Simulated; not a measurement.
# InGaTe2: densities and their differences, part 3 of 4

For InGaTe2 at its listed geometry, this session asks how the density differs from that of free atoms, which states sit where, how expansion changes the bonding charge, how the functional moves the density and where a hole goes.

DFT PBE, scalar-relativistic, plane waves, PAW. The steps go on from the part before.

## (6) The same cell with PBEsol

Input file input.yaml:

```yaml
crystal:
  lattice:
    - [0.0, 0.0, 6.819696]
    - [-4.285169, 4.285169, 3.409848]
    - [-4.285169, -4.285169, 3.409848]
  atoms:
    - { symbol: In, position: [0.75, 0.0, 0.0] }
    - { symbol: In, position: [0.25, 0.0, 0.0] }
    - { symbol: Ga, position: [0.75, 0.5, 0.5] }
    - { symbol: Ga, position: [0.25, 0.5, 0.5] }
    - { symbol: Te, position: [0.671327, 0.5, 0.157346] }
    - { symbol: Te, position: [0.828673, 0.842654, 0.5] }
    - { symbol: Te, position: [0.171327, 0.157346, 0.5] }
    - { symbol: Te, position: [0.328673, 0.5, 0.842654] }
basis:
  ecutwfc: 420
  fft_grid_basis: typed
kpoints:
  mp_grid: { grid: [6, 6, 6] }
hamiltonian:
  xc: pbesol
  pseudopotentials: { kind: paw }
scf:
  occupations: { method: gaussian, width: 0.05 }
output:
  forces: true
  stress: true
  eigenvalues: true
  bader: true
  write_density: true
  volumetric_format: npy
```

On the command line:

```bash
> dft run input.yaml --threads 2 --pin off --max-ram 4096MiB --backend cpu --events-out ev --progress --plain --runs-dir out
```

The program printed:

```text
Warning: RAYON_NUM_THREADS=2 ignored (pool sized by the plan → 2); use --threads N
Engine: dft, aarch64-unknown-linux-gnu
Pseudopotentials: kind: paw
Pseudopotential: In, paw, valence charge 13, recommended cutoff 420 eV (normal), In.paw
Pseudopotential: Ga, paw, valence charge 13, recommended cutoff 420 eV (normal), Ga.paw
Pseudopotential: Te, paw, valence charge 16, recommended cutoff 420 eV (normal), Te.paw
Functional definition: PBEsol
  exchange = pbesol_x
  correlation = pbesol_c
Crystal: 8 atoms, lattice volume = 250.456 Å³
Basis set: ecut = 420 eV, 4911 PW (Γ), exchange–correlation on 96×96×96 points (8 copies of the dense FFT grid, shifted against one another)
Bands: 70, of which v1, the nominal top of the filled ones, is band 58 counted from 1 (57 counted from 0)
Symmetry: 16 space group operations
Space group: I4/mcm (ITA 140), of the structure as read, at distance tolerance 6.3e-5 Å
k-points: 30 of 216
Non-local potential: In, projectors of the file, l = 0: 2, l = 1: 2, l = 2: 2, l = 3: 2
Non-local potential: Ga, projectors of the file, l = 0: 2, l = 1: 2, l = 2: 3, l = 3: 1
Non-local potential: Te, projectors of the file, l = 0: 2, l = 1: 2, l = 2: 2, l = 3: 2
PAW form: soft (Blöchl's): semilocal exchange-correlation on the pseudo side does not see the compensation charge
PAW frozen core: In, regenerated for the run's functional, and the local potential with it (the file was generated under x = pbe(κ = 0.804, μ = 0.2195149727645171), c = pbe(β = 0.06672455060314922))
PAW frozen core: Ga, regenerated for the run's functional, and the local potential with it (the file was generated under x = pbe(κ = 0.804, μ = 0.2195149727645171), c = pbe(β = 0.06672455060314922))
PAW frozen core: Te, regenerated for the run's functional, and the local potential with it (the file was generated under x = pbe(κ = 0.804, μ = 0.2195149727645171), c = pbe(β = 0.06672455060314922))
PAW one-centre angular grid: In, 590 points (default); XC on 64 Gauss nodes
PAW one-centre angular grid: Ga, 590 points (default); XC on 64 Gauss nodes
PAW one-centre angular grid: Te, 590 points (default); XC on 64 Gauss nodes
Initial density: superposition of atomic densities (neutral atoms: chi_scale 0, normalization atom), corrected by the library's trained network
Initial wavefunctions: pseudopotential atomic-orbital guess
Functional: x = pbesol(κ = 0.804, μ = 0.12345679012345678), c = pbesol(β = 0.046)
SCF iter   1: F=—  HF=-46145.236677 eV  |F-HF|=—  |Δ(HF+E_count)|=         —  Δρ=2.16e-3  dr2=1.21e-2  ethr=1.77e-3  ⟨swp⟩=6.4  Hψ=8077  notcnv=0  defer=19
preconditioner: auto → Resta (q_TF=auto, 2.400 Å⁻¹)  ε∞=3.5  [insulator: Δε(μ)=0.139 eV  Ē_g=13.048 eV  σ=0.050 eV  W_gap=0.63  n_scr=70 (ndim 8)  ℏωp=20.5 eV  f_vac=0.000  D(μ)=0.76/eV (n_scr^D=0)  ε∞_Penn≈3.5]
SCF iter   2: F=—  HF=-46145.226613 eV  |F-HF|=—  |Δ(HF+E_count)|=   1.01e-2  Δρ=1.20e-3  dr2=3.59e-3  ethr=1.05e-5  ⟨swp⟩=2.0  Hψ=3589  notcnv=0  defer=65
SCF iter   3: F=—  HF=-46145.226553 eV  |F-HF|=—  |Δ(HF+E_count)|=   5.99e-5  Δρ=3.58e-4  dr2=3.18e-4  ethr=3.10e-6  ⟨swp⟩=2.0  Hψ=3675  notcnv=0  defer=20
automatic band count: iteration 3 solves 68 bands in place of 70: the levels show a gap, and the empty bands left out lie too high to hold charge; the band table lists the bands solved (type scf.n_extra_bands for more)
SCF iter   4: F=—  HF=-46145.226462 eV  |F-HF|=—  |Δ(HF+E_count)|=   9.12e-5  Δρ=1.45e-4  dr2=5.90e-5  ethr=2.74e-7  ⟨swp⟩=2.0  Hψ=3674  notcnv=0  defer=20
SCF iter   5: F=—  HF=-46145.226487 eV  |F-HF|=—  |Δ(HF+E_count)|=   2.50e-5  Δρ=7.93e-5  dr2=1.38e-5  ethr=5.08e-8  ⟨swp⟩=2.0  Hψ=3018  notcnv=0  defer=20
SCF iter   6: F=—  HF=-46145.226482 eV  |F-HF|=—  |Δ(HF+E_count)|=   4.53e-6  Δρ=1.50e-5  dr2=7.42e-7  ethr=1.19e-8  ⟨swp⟩=2.0  Hψ=3072  notcnv=0  defer=20
SCF iter   7: F=-46145.226483 eV  HF=-46145.226483 eV  |F-HF|=3.92e-8  |Δ(HF+E_count)|=   4.37e-7  Δρ=4.43e-6  dr2=7.03e-8  ethr=8.62e-11  ⟨swp⟩=8.3  Hψ=9402  notcnv=0
SCF 1 converged in 7 iterations: F = -46145.226483 eV  dr2 = 7.03e-8
SCF converged after 7 iterations
Free energy (F): -46145.226483 eV
Harris-Foulkes:  -46145.226483 eV  (|F-HF|=3.92e-8)
Internal energy: -46145.225604 eV  (E = F + TS)
E sigma→0 (E₀):  -46145.226043 eV
Entropy (-TS):   -0.000879 eV (-0.110 meV/atom)
Fermi energy:    7.716952 eV
--- Per-component energies (eV) ---
  E_band       = -1336.673927
  E_kinetic    = 1428.606443
  E_local      = -12050.665330  (includes V_loc(G=0)·N_el)
  E_nonlocal   = 355.542602
  E_hartree    = 6297.279982
  E_xc         = -1055.799341
  E_vxc        = -729.404140  (∫ρ·V_xc dr)
  E_paw        = -30397.192505  (= ΣΔE_a)
  E_vpaw       = -2935.316607  (= ΣTr[D̂ρ^β])
  E_aug_tail   = -0.001025  (compensation charges beyond the density's cutoff)
  E_ewald      = -10726.693452
  E_core_change = 3.697021  (= ΣΔE_core)
  E_smearing   = -0.000879  (= −TS)
  E_closure    = 0.000000  (closes the sum)
  Σ components = -46145.226483   (vs F -46145.226483, Δ=0.00e0)
--- Forces (eV/Å), atoms counted from 1 ---
  atom   1  In    -0.00000000    -0.00000000     0.00000000
  atom   2  In     0.00000000     0.00000000     0.00000000
  atom   3  Ga     0.00000000    -0.00000000     0.00000000
  atom   4  Ga     0.00000000    -0.00000000     0.00000000
  atom   5  Te    -0.10614725    -0.10614725     0.00000000
  atom   6  Te     0.10614725    -0.10614725     0.00000000
  atom   7  Te    -0.10614725     0.10614725     0.00000000
  atom   8  Te     0.10614725     0.10614725     0.00000000
  max |Σ_I F_I| component: 1.39e-17 eV/Å
--- Stress (GPa, compression-positive) ---
       -2.371550      -0.000000       0.000000
       -0.000000      -2.371550      -0.000000
       -0.000000      -0.000000      -2.572601
  P = ⅓ Tr σ = -2.4386 GPa (-24.386 kbar)
--- Band table (eV; the first three rows and the last of 30) ---
  k-point 0: bands = ["-28.9464", "-28.9464", "-28.9450", "-28.9438", "-28.9415", "-28.9412", "-28.9397", "-28.9397", "-28.8799", "-28.8790", "-28.8786", "-28.8786", "-28.8519", "-28.8519", "-28.8518", "-28.8510", "-28.8435", "-28.8433", "-28.8417", "-28.8417", "-7.5409", "-7.5409", "-7.5052", "-7.4955", "-7.4599", "-7.4580", "-7.4580", "-7.4368", "-7.4305", "-7.4072", "-6.7662", "-6.6706", "-6.6706", "-6.6226", "-6.6081", "-6.5979", "-6.5965", "-6.5645", "-6.5645", "-6.5061", "-4.5416", "-3.1816", "-2.7879", "-2.7879", "1.3835", "1.5832", "3.3029", "3.6485", "3.8506", "3.8506", "4.0461", "4.0461", "4.5401", "4.6813", "6.3010", "6.3010", "6.4662", "6.9126", "9.6164", "10.0503", "10.0664", "10.4149", "10.4149", "11.2223", "11.2223", "12.3772", "12.4558", "12.4558"]
  k-point 1: bands = ["-28.9466", "-28.9464", "-28.9448", "-28.9438", "-28.9415", "-28.9412", "-28.9398", "-28.9397", "-28.8799", "-28.8791", "-28.8786", "-28.8785", "-28.8519", "-28.8519", "-28.8518", "-28.8511", "-28.8435", "-28.8433", "-28.8418", "-28.8417", "-7.5409", "-7.5408", "-7.5052", "-7.4949", "-7.4601", "-7.4580", "-7.4580", "-7.4367", "-7.4304", "-7.4072", "-6.7660", "-6.6710", "-6.6693", "-6.6213", "-6.6088", "-6.5983", "-6.5963", "-6.5646", "-6.5645", "-6.5063", "-4.4822", "-3.2073", "-2.8793", "-2.7924", "1.4154", "1.5014", "3.1796", "3.4726", "3.6005", "4.0107", "4.1163", "4.4977", "4.9138", "4.9414", "5.8079", "6.5705", "6.8083", "6.8089", "9.1513", "9.4526", "9.6446", "10.6095", "10.7113", "10.8307", "11.6799", "11.7245", "12.0962", "12.3633"]
  k-point 2: bands = ["-28.9468", "-28.9464", "-28.9444", "-28.9439", "-28.9414", "-28.9410", "-28.9401", "-28.9397", "-28.8797", "-28.8793", "-28.8786", "-28.8785", "-28.8519", "-28.8518", "-28.8517", "-28.8512", "-28.8434", "-28.8430", "-28.8421", "-28.8417", "-7.5408", "-7.5405", "-7.5052", "-7.4937", "-7.4605", "-7.4581", "-7.4580", "-7.4367", "-7.4303", "-7.4072", "-6.7657", "-6.6716", "-6.6665", "-6.6188", "-6.6101", "-6.5990", "-6.5960", "-6.5648", "-6.5645", "-6.5067", "-4.3349", "-3.3045", "-3.0428", "-2.8014", "1.3645", "1.5834", "2.5514", "3.3328", "3.7600", "4.0805", "4.7818", "4.9139", "5.2896", "5.5782", "5.8199", "6.4029", "6.7600", "6.8660", "8.7235", "8.8674", "9.0684", "9.9341", "10.0553", "10.9114", "11.4581", "11.8427", "12.0661", "12.4241"]
  k-point 29: bands = ["-28.9459", "-28.9459", "-28.9455", "-28.9455", "-28.9407", "-28.9407", "-28.9397", "-28.9397", "-28.8790", "-28.8790", "-28.8790", "-28.8790", "-28.8519", "-28.8519", "-28.8515", "-28.8515", "-28.8429", "-28.8429", "-28.8422", "-28.8422", "-7.5259", "-7.5259", "-7.4812", "-7.4812", "-7.4738", "-7.4738", "-7.4517", "-7.4517", "-7.4335", "-7.4335", "-6.6367", "-6.6367", "-6.6194", "-6.6194", "-6.6156", "-6.6156", "-6.6090", "-6.6090", "-6.6025", "-6.6025", "-3.7560", "-3.7560", "-3.1014", "-3.1014", "1.6771", "1.6771", "2.4738", "2.4738", "4.5877", "4.5877", "4.9194", "4.9194", "5.6074", "5.6074", "5.9938", "5.9938", "6.6766", "6.6766", "8.6179", "8.6179", "10.3814", "10.3814", "10.7856", "10.7856", "11.0023", "11.0023", "11.6707", "11.6707"]
--- Bader charges: 8 sites ---
  site symbol  charge [e]  shift [e]
     0     In      0.4771     0.0000
     1     In      0.4771     0.0000
     2     Ga      0.5941     0.0004
     3     Ga      0.5940     0.0004
     4     Te     -0.5356     0.0002
     5     Te     -0.5356     0.0002
     6     Te     -0.5356     0.0002
     7     Te     -0.5356     0.0002
  estimated error of the sums over rays = 3.4e-4 e
```

It took 73 s on 2 threads of Arm Neoverse N1, shared host; peak memory 0.79 GiB.

Density with PBEsol less that of the base run, valid outside the PAW spheres.

The difference in a lattice plane of the grid's cell (edges 6.82 and 6.95 Å, at 0.500 of the third edge), which holds Ga and Te.

Values in 10⁻³ e/Å³, 12 rows by 12 columns:
```
  0.81  -0.10   0.69  -2  -2.18   0.70  -0.10   0.79   0.12  -0.89  -0.88   0.14
  0.90   0.21  -0.88  -0.56 -14.51  -0.44  -0.88   0.20   0.89   0.69   0.52   0.70
  1   0.59  -1.52   0.17   1.09   1.77  -0.01  -1.53   0.58   0.99   0.93   0.93
  0.97   1.02   0.59  -1.51  -1.53   0.84  -1.74  -1.57   0.67   1.03   0.97   0.94
  0.78   1.41  -1.43   0.83   0.76  -0.39  -0.41   0.77   0.95  -1.54   1.41   0.79
  0.60   1.24  -0.27 -24.38  -0.27   1.24   0.60   1.24  -0.27 -24.38  -0.27   1.24
  0.78   0.79   1.41  -1.54   0.95   0.77  -0.41  -0.39   0.76   0.83  -1.43   1.41
  0.97   0.94   0.97   1.03   0.67  -1.57  -1.74   0.84  -1.53  -1.51   0.59   1.02
  1   0.93   0.93   0.99   0.58  -1.53  -0.01   1.77   1.09   0.17  -1.52   0.59
  0.90   0.70   0.52   0.69   0.89   0.20  -0.88  -0.44 -14.51  -0.56  -0.88   0.21
  0.81   0.14  -0.88  -0.89   0.12   0.79  -0.10   0.70  -2.18  -2   0.69  -0.10
  0.78  -0.28  -1.57  -0.20  -1.57  -0.28   0.78  -0.28  -1.57  -0.20  -1.57  -0.28
```
Columns run along the first of these edges and rows up along the second, over one cell in 12 and 12 even steps from the bottom left corner. Atoms in the plane (fractional): Ga at (0.75, 0.50), Ga at (0.25, 0.50), Te at (0.67, 0.16), Te at (0.33, 0.84).

**How does the change of level move the electrons?**

- Bader charges are In +0.49, Ga +0.62 and Te −0.56 e with PBE and In +0.48, Ga +0.59 and Te −0.54 e with PBEsol.

[end of part 3 of 4]
